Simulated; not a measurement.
# TaRu: the cost of one run

Computed with an electronic-structure code (DFT r2SCAN, scalar-relativistic, plane waves, PAW, unless a step's input says otherwise).

5 further runs of the same task are left out: 1 that didn't finish, 4 set aside as unsound or not needed.

## (1) The system as given

The structure is tetragonal, space group P4/mmm (No. 123). The conventional cell has a = 3.043 Å, b = 3.043 Å, c = 3.394 Å, α = 90.00°, β = 90.00°, γ = 90.00°. Ta (site symmetry 4/mmm) is surrounded by 8 Ru at 2.74 Å and 4 Ta at 3.04 Å. Ru (site symmetry 4/mmm) has 8 Ta at 2.74 Å and 4 Ru at 3.04 Å as nearest neighbours.

Coordinates:

```
Ta Ru
1.0
    -3.04340    0.00000    0.00000
     0.00000    0.00000   -3.39360
     0.00000   -6.08679    0.00000
Ta Ru
2 2
Cartesian
  -1.5217 -1.5217 -1.6968
  -1.5217 -4.5651 -1.6968
  -3.0434 -3.0434 0.0000
  -3.0434 -6.0868 0.0000
```

It is built from the cell relaxed beforehand with the same method (15.72 Å³/atom).

## (2) Zero of the scan

input.yaml reads:

```yaml
crystal:
  lattice:
    - [-3.0433954995, 0.0, 0.0]
    - [0.0, 0.0, -3.393602834]
    - [0.0, -6.086790999, 0.0]
  atoms:
    - { symbol: Ta, position: [0.5, 0.5, 0.25] }
    - { symbol: Ta, position: [0.5, 0.5, 0.75] }
    - { symbol: Ru, position: [1.0, 0.0, 0.5] }
    - { symbol: Ru, position: [1.0, 0.0, 1.0] }
basis:
  ecutwfc: 500
kpoints:
  mp_grid: { grid: [12, 10, 6] }
hamiltonian:
  xc: r2scan
scf:
  occupations: { method: gaussian, width: 0.15 }
output:
  forces: true
  stress: true
  eigenvalues: true
  write_density: true
  write_potential: true
  elf: true
  volumetric_format: npy
```

On the command line:

```bash
$ dft run input.yaml --threads 2 --pin off --max-ram 5120MiB --backend cpu --events-out ev --progress --plain --runs-dir out
```

What time and memory should one allow on 2 threads of Arm Neoverse V1, shared host?

About 27 s, with a peak of 0.68 GiB.
